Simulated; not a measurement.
**SiGeHO+ (quintet): trial inputs and their diagnosis**

3 inputs are run for SiGeHO+ (quintet) as typed; the log has to tell whether the result can be used and what must change.

The runs use an electronic-structure code, Gaussian basis; the settings change from run to run.

28 further runs of the same task are left out: 13 that didn't finish, 15 set aside as unsound or not needed. Runs told in other sessions of the task aren't counted.

## (1) The system

The geometry is a PBE0/def2-TZVP stationary point (not a proven minimum) of the parent state, kept for this charge and spin. No spin-orbit coupling is included. The filled d shell of Ge may be among the frozen orbitals whatever the setting's name suggests.

4 atoms, charge 1, spin multiplicity 5.

Atoms are counted from 1 here; the program's logs count them from 0.

Bond lengths: Ge1–Si2 2.367 Å, Ge1–H4 1.571 Å, Si2–O3 1.578 Å. Angles: Si2–Ge1–H4 126.9°, Ge1–Si2–O3 76.8°.

## (2) Input 1

in.yaml reads:

```yaml
crystal:
  periodic: [false, false, false]
  atoms:
    - {symbol: Ge, position_ang: [0.000000, -0.041029, 0.851607]}
    - {symbol: Si, position_ang: [0.000000, 0.618777, -1.421905]}
    - {symbol: O, position_ang: [0.000000, -0.956801, -1.503152]}
    - {symbol: H, position_ang: [0.000000, 0.902764, 2.107007]}
basis:
  gaussian: {orbitals: def2-SVP}
total_charge: 1
magnetization: {spin_polarized: false, initial_magnetization: 4}
correlation: {method: sc_nevpt2, electrons: outside_noble_gas, active_space: {window: {electrons: 2, orbitals: 1}}}
accuracy: high
```

Command:

```console
$ dft run in.yaml --threads 1 --pin off --events-out ev --progress --plain --max-ram 2393MiB
```

Log:

```text
Functional definition: HF
  name "HF"
  cite "Fock, Z. Phys. 61, 126 (1930) doi:10.1007/BF01340294"
  parent pbe
  exchange = exact_x
  correlation = 0
1284 factors; integrals over basis functions are off by at most 1.2e-8 eV
mean field evaluation 1: about -66352.1883 eV, gradient 6.5e1 eV
mean field evaluation 2: about -66352.2680 eV, gradient 6.4e1 eV
mean field evaluation 4: about -66361.1932 eV, gradient 3.0e1 eV
mean field evaluation 8: about -66365.0300 eV, gradient 4.5e0 eV
mean field evaluation 16: about -66365.5375 eV, gradient 1.9e-3 eV
mean field evaluation 32: about -66365.5287 eV, gradient 5.3e-1 eV
mean field evaluation 64: about -66365.1925 eV, gradient 1.1e-4 eV
mean field evaluation 96: about -66365.5339 eV, gradient 4.4e-1 eV
mean field evaluation 128: about -66358.9686 eV, gradient 2.8e1 eV
mean field evaluation 160: about -66359.4771 eV, gradient 2.7e0 eV
mean field evaluation 192: about -66364.9589 eV, gradient 4.5e0 eV
mean field evaluation 224: about -66365.5375 eV, gradient 1.5e-6 eV
mean field -66365.53753399 eV, -2438.8885201972 hartree, gradient 1.4e-8 eV, S^2 6.000000; 12 other end points of the search recorded, 0 dependent functions left out
reference -66365.53753399 eV, -2438.8885201972 hartree; 29, 25 occupied and 40, 44 virtual orbitals, 1284 factors
Error: 2 electrons in 1 orbitals form no window around the highest filled level of the reference
```

Run time: 11 s. Hardware: 1 thread of Arm Neoverse V1, shared host.

What is wrong: The run stopped with an error. The active window can't be built from these electrons and orbitals. Cure: choose counts that fit the spin, the electrons and the basis.

## (3) Input 2

in.yaml reads:

```yaml
crystal:
  periodic: [false, false, false]
  atoms:
    - {symbol: Ge, position_ang: [0.000000, -0.041029, 0.851607]}
    - {symbol: Si, position_ang: [0.000000, 0.618777, -1.421905]}
    - {symbol: O, position_ang: [0.000000, -0.956801, -1.503152]}
    - {symbol: H, position_ang: [0.000000, 0.902764, 2.107007]}
basis:
  gaussian: {orbitals: cc-pVDZ}
total_charge: 1
magnetization: {spin_polarized: false, initial_magnetization: 4}
correlation: {method: fic_mrcisd_q, electrons: outside_noble_gas, active_space: {window: {electrons: 6, orbitals: 6}, places: [1, 2]}}
scf: {lower_state_search: off}
```

Launched as before.

Log:

```text
Error: invalid value for `correlation.active_space`: name one of window, places and ras
```

It took 0.03 s on 1 thread of Arm Neoverse V1, shared host.

What is wrong: The run was refused. The active space is defined twice. To mend it, keep one definition.

## (4) Input 3

in.yaml reads:

```yaml
crystal:
  periodic: [false, false, false]
  atoms:
    - {symbol: Ge, position_ang: [0.000000, -0.041029, 0.851607]}
    - {symbol: Si, position_ang: [0.000000, 0.618777, -1.421905]}
    - {symbol: O, position_ang: [0.000000, -0.956801, -1.503152]}
    - {symbol: H, position_ang: [0.000000, 0.902764, 2.107007]}
basis:
  gaussian: {orbitals: 6-31G}
total_charge: 1
magnetization: {spin_polarized: false, initial_magnetization: 8}
correlation: {method: bccd_t, electrons: outside_noble_gas}
accuracy: high
```

Launched as before.

Log:

```text
Functional definition: HF
  name "HF"
  cite "Fock, Z. Phys. 61, 126 (1930) doi:10.1007/BF01340294"
  parent pbe
  exchange = exact_x
  correlation = 0
970 factors; integrals over basis functions are off by at most 4.6e-9 eV
mean field evaluation 1: about -66350.4723 eV, gradient 1.5e1 eV
mean field evaluation 2: about -66350.7012 eV, gradient 1.5e1 eV
mean field evaluation 4: about -66353.6751 eV, gradient 3.1e0 eV
mean field evaluation 8: about -66353.9093 eV, gradient 7.9e-1 eV
mean field evaluation 16: about -66353.9401 eV, gradient 1.2e-4 eV
mean field evaluation 32: about -66353.9281 eV, gradient 3.3e-1 eV
mean field evaluation 64: about -66352.1177 eV, gradient 4.2e0 eV
mean field evaluation 96: about -66352.6779 eV, gradient 5.9e0 eV
mean field evaluation 128: about -66353.2123 eV, gradient 4.1e0 eV
mean field evaluation 160: about -66351.9775 eV, gradient 9.5e-1 eV
mean field evaluation 192: about -66353.8317 eV, gradient 1.1e0 eV
mean field evaluation 224: about -66351.8000 eV, gradient 1.0e0 eV
mean field evaluation 256: about -66351.9942 eV, gradient 4.7e-1 eV
mean field evaluation 288: about -66350.6113 eV, gradient 3.9e0 eV
mean field evaluation 320: about -66352.9363 eV, gradient 6.3e-2 eV
mean field evaluation 352: about -66352.2670 eV, gradient 4.3e-3 eV
mean field evaluation 384: about -66348.6754 eV, gradient 4.3e0 eV
mean field evaluation 416: about -66351.3727 eV, gradient 1.8e0 eV
mean field evaluation 448: about -66347.7998 eV, gradient 1.6e1 eV
mean field evaluation 480: about -66352.3963 eV, gradient 1.4e-3 eV
mean field evaluation 512: about -66352.0685 eV, gradient 1.9e0 eV
mean field evaluation 544: about -66349.9063 eV, gradient 5.0e0 eV
mean field evaluation 576: about -66348.5147 eV, gradient 8.3e-1 eV
mean field evaluation 608: about -66348.9966 eV, gradient 1.6e1 eV
mean field evaluation 640: about -66349.8908 eV, gradient 5.1e-2 eV
mean field evaluation 672: about -66350.0245 eV, gradient 3.7e-1 eV
mean field evaluation 704: about -66353.9399 eV, gradient 4.8e-2 eV
mean field evaluation 736: about -66352.9361 eV, gradient 8.0e-2 eV
mean field evaluation 768: about -66348.6118 eV, gradient 1.9e1 eV
mean field evaluation 800: about -66351.6665 eV, gradient 2.7e0 eV
mean field evaluation 832: about -66352.0009 eV, gradient 1.4e0 eV
mean field evaluation 864: about -66352.0369 eV, gradient 1.2e0 eV
mean field evaluation 896: about -66346.2959 eV, gradient 2.8e1 eV
mean field evaluation 928: about -66349.9257 eV, gradient 4.2e0 eV
mean field evaluation 960: about -66350.1311 eV, gradient 5.4e-3 eV
mean field -66353.94009343 eV, -2438.4623221177 hartree, gradient 2.7e-8 eV, S^2 20.000000; 16 other end points of the search recorded, 0 dependent functions left out
mean field evaluation 992: about -66354.1322 eV, gradient 2.4e-4 eV
determinant -66353.94009343 eV, -2438.4623221177 hartree, with singles and doubles -66357.11090599 eV, -2438.5788473297 hartree
determinant -66352.93631310 eV, -2438.4254338710 hartree, with singles and doubles -66356.39014504 eV, -2438.5523598537 hartree
determinant -66352.39630289 eV, -2438.4055888615 hartree, with singles and doubles -66355.58204496 eV, -2438.5226627233 hartree
determinant -66352.26698924 eV, -2438.4008366728 hartree, with singles and doubles -66355.50430705 eV, -2438.5198059080 hartree
20 core orbitals not correlated, not the lowest: weight in the atoms' cores, before any rotation towards them, 0.988 or more for the frozen orbitals, at most 0.018 for the correlated occupied ones
reference -66353.94009343 eV, -2438.4623221177 hartree; 11, 3 occupied and 22, 30 virtual orbitals, 970 factors
second order -2.36585360 eV of doubles, -0.11801109 eV of singles
cycle   1  -3.16620920 eV  change    4.6e-3 eV  update   1.0e-2
cycle   2  -3.16397312 eV  change    2.2e-3 eV  update   3.0e-3
cycle   3  -3.16072901 eV  change    3.2e-3 eV  update   1.9e-3
cycle   4  -3.16038350 eV  change    3.5e-4 eV  update   1.2e-3
cycle   5  -3.16078377 eV  change   -4.0e-4 eV  update   8.3e-4
cycle   6  -3.16107878 eV  change   -3.0e-4 eV  update   5.2e-4
cycle   7  -3.16110117 eV  change   -2.2e-5 eV  update   3.1e-4
cycle   8  -3.16104679 eV  change    5.4e-5 eV  update   2.1e-4
cycle   9  -3.16095570 eV  change    9.1e-5 eV  update   1.4e-4
cycle  10  -3.16091893 eV  change    3.7e-5 eV  update   7.9e-5
cycle  11  -3.16091622 eV  change    2.7e-6 eV  update   4.7e-5
cycle  12  -3.16091932 eV  change   -3.1e-6 eV  update   3.1e-5
cycle  13  -3.16093063 eV  change   -1.1e-5 eV  update   1.9e-5
cycle  14  -3.16093787 eV  change   -7.2e-6 eV  update   1.2e-5
cycle  15  -3.16094130 eV  change   -3.4e-6 eV  update   8.7e-6
cycle  16  -3.16094211 eV  change   -8.1e-7 eV  update   6.6e-6
cycle  17  -3.16094072 eV  change    1.4e-6 eV  update   4.2e-6
cycle  18  -3.16093919 eV  change    1.5e-6 eV  update   2.0e-6
cycle  19  -3.16093873 eV  change    4.7e-7 eV  update   1.0e-6
cycle  20  -3.16093866 eV  change    6.3e-8 eV  update   6.5e-7
cycle  21  -3.16093883 eV  change   -1.6e-7 eV  update   5.0e-7
cycle  22  -3.16093894 eV  change   -1.2e-7 eV  update   3.6e-7
cycle  23  -3.16093902 eV  change   -7.4e-8 eV  update   2.4e-7
cycle  24  -3.16093903 eV  change   -1.3e-8 eV  update   1.3e-7
cycle  25  -3.16093902 eV  change    1.2e-8 eV  update   6.8e-8
cycle  26  -3.16093902 eV  change    1.2e-9 eV  update   4.9e-8
cycle  27  -3.16093900 eV  change    1.9e-8 eV  update   3.1e-8
cycle  28  -3.16093887 eV  change    1.3e-7 eV  update   6.6e-8
cycle  29  -3.16093882 eV  change    4.5e-8 eV  update   2.9e-8
cycle  30  -3.16093881 eV  change    1.6e-8 eV  update   1.3e-8
cycle  31  -3.16093881 eV  change    1.3e-9 eV  update   6.6e-9
cycle  32  -3.16093881 eV  change   -1.2e-9 eV  update   3.3e-9
cycle  33  -3.16093881 eV  change   -1.6e-9 eV  update   1.9e-9
cycle  34  -3.16093881 eV  change  -3.7e-10 eV  update  7.7e-10
perturbative correction -0.07578175 eV, -0.0027849278 hartree
Total energy: -66357.17681399 eV, -2438.5812694042 hartree
```

Wall time 34 s (1 thread of Arm Neoverse V1, shared host).

What is wrong: The run converged, which proves nothing about the input. Far too many unpaired electrons are asked for. Its energy belongs to the state of multiplicity 9, not to the quintet that was meant. Fix: set initial_magnetization to that of the wanted state.

## (5) How the runs ended

| input | level | ended | cause | time |
| --- | --- | --- | --- | --- |
| 1 | NEVPT2(2,1)/def2-SVP | stopped by an error | the active window can't be built from these electrons and orbitals | 11 s |
| 2 | MRCISD+Q(6,6)/cc-pVDZ | refused | the active space is defined twice | 0.03 s |
| 3 | BCCD(T) on ROHF/6-31G | converged | far too many unpaired electrons are asked for | 34 s |

1 stopped by an error, 1 refused, 1 converged. The input that converges on a wrong geometry or spin is the dangerous one: no error points at it, so geometry and ⟨S²⟩ have to be checked.
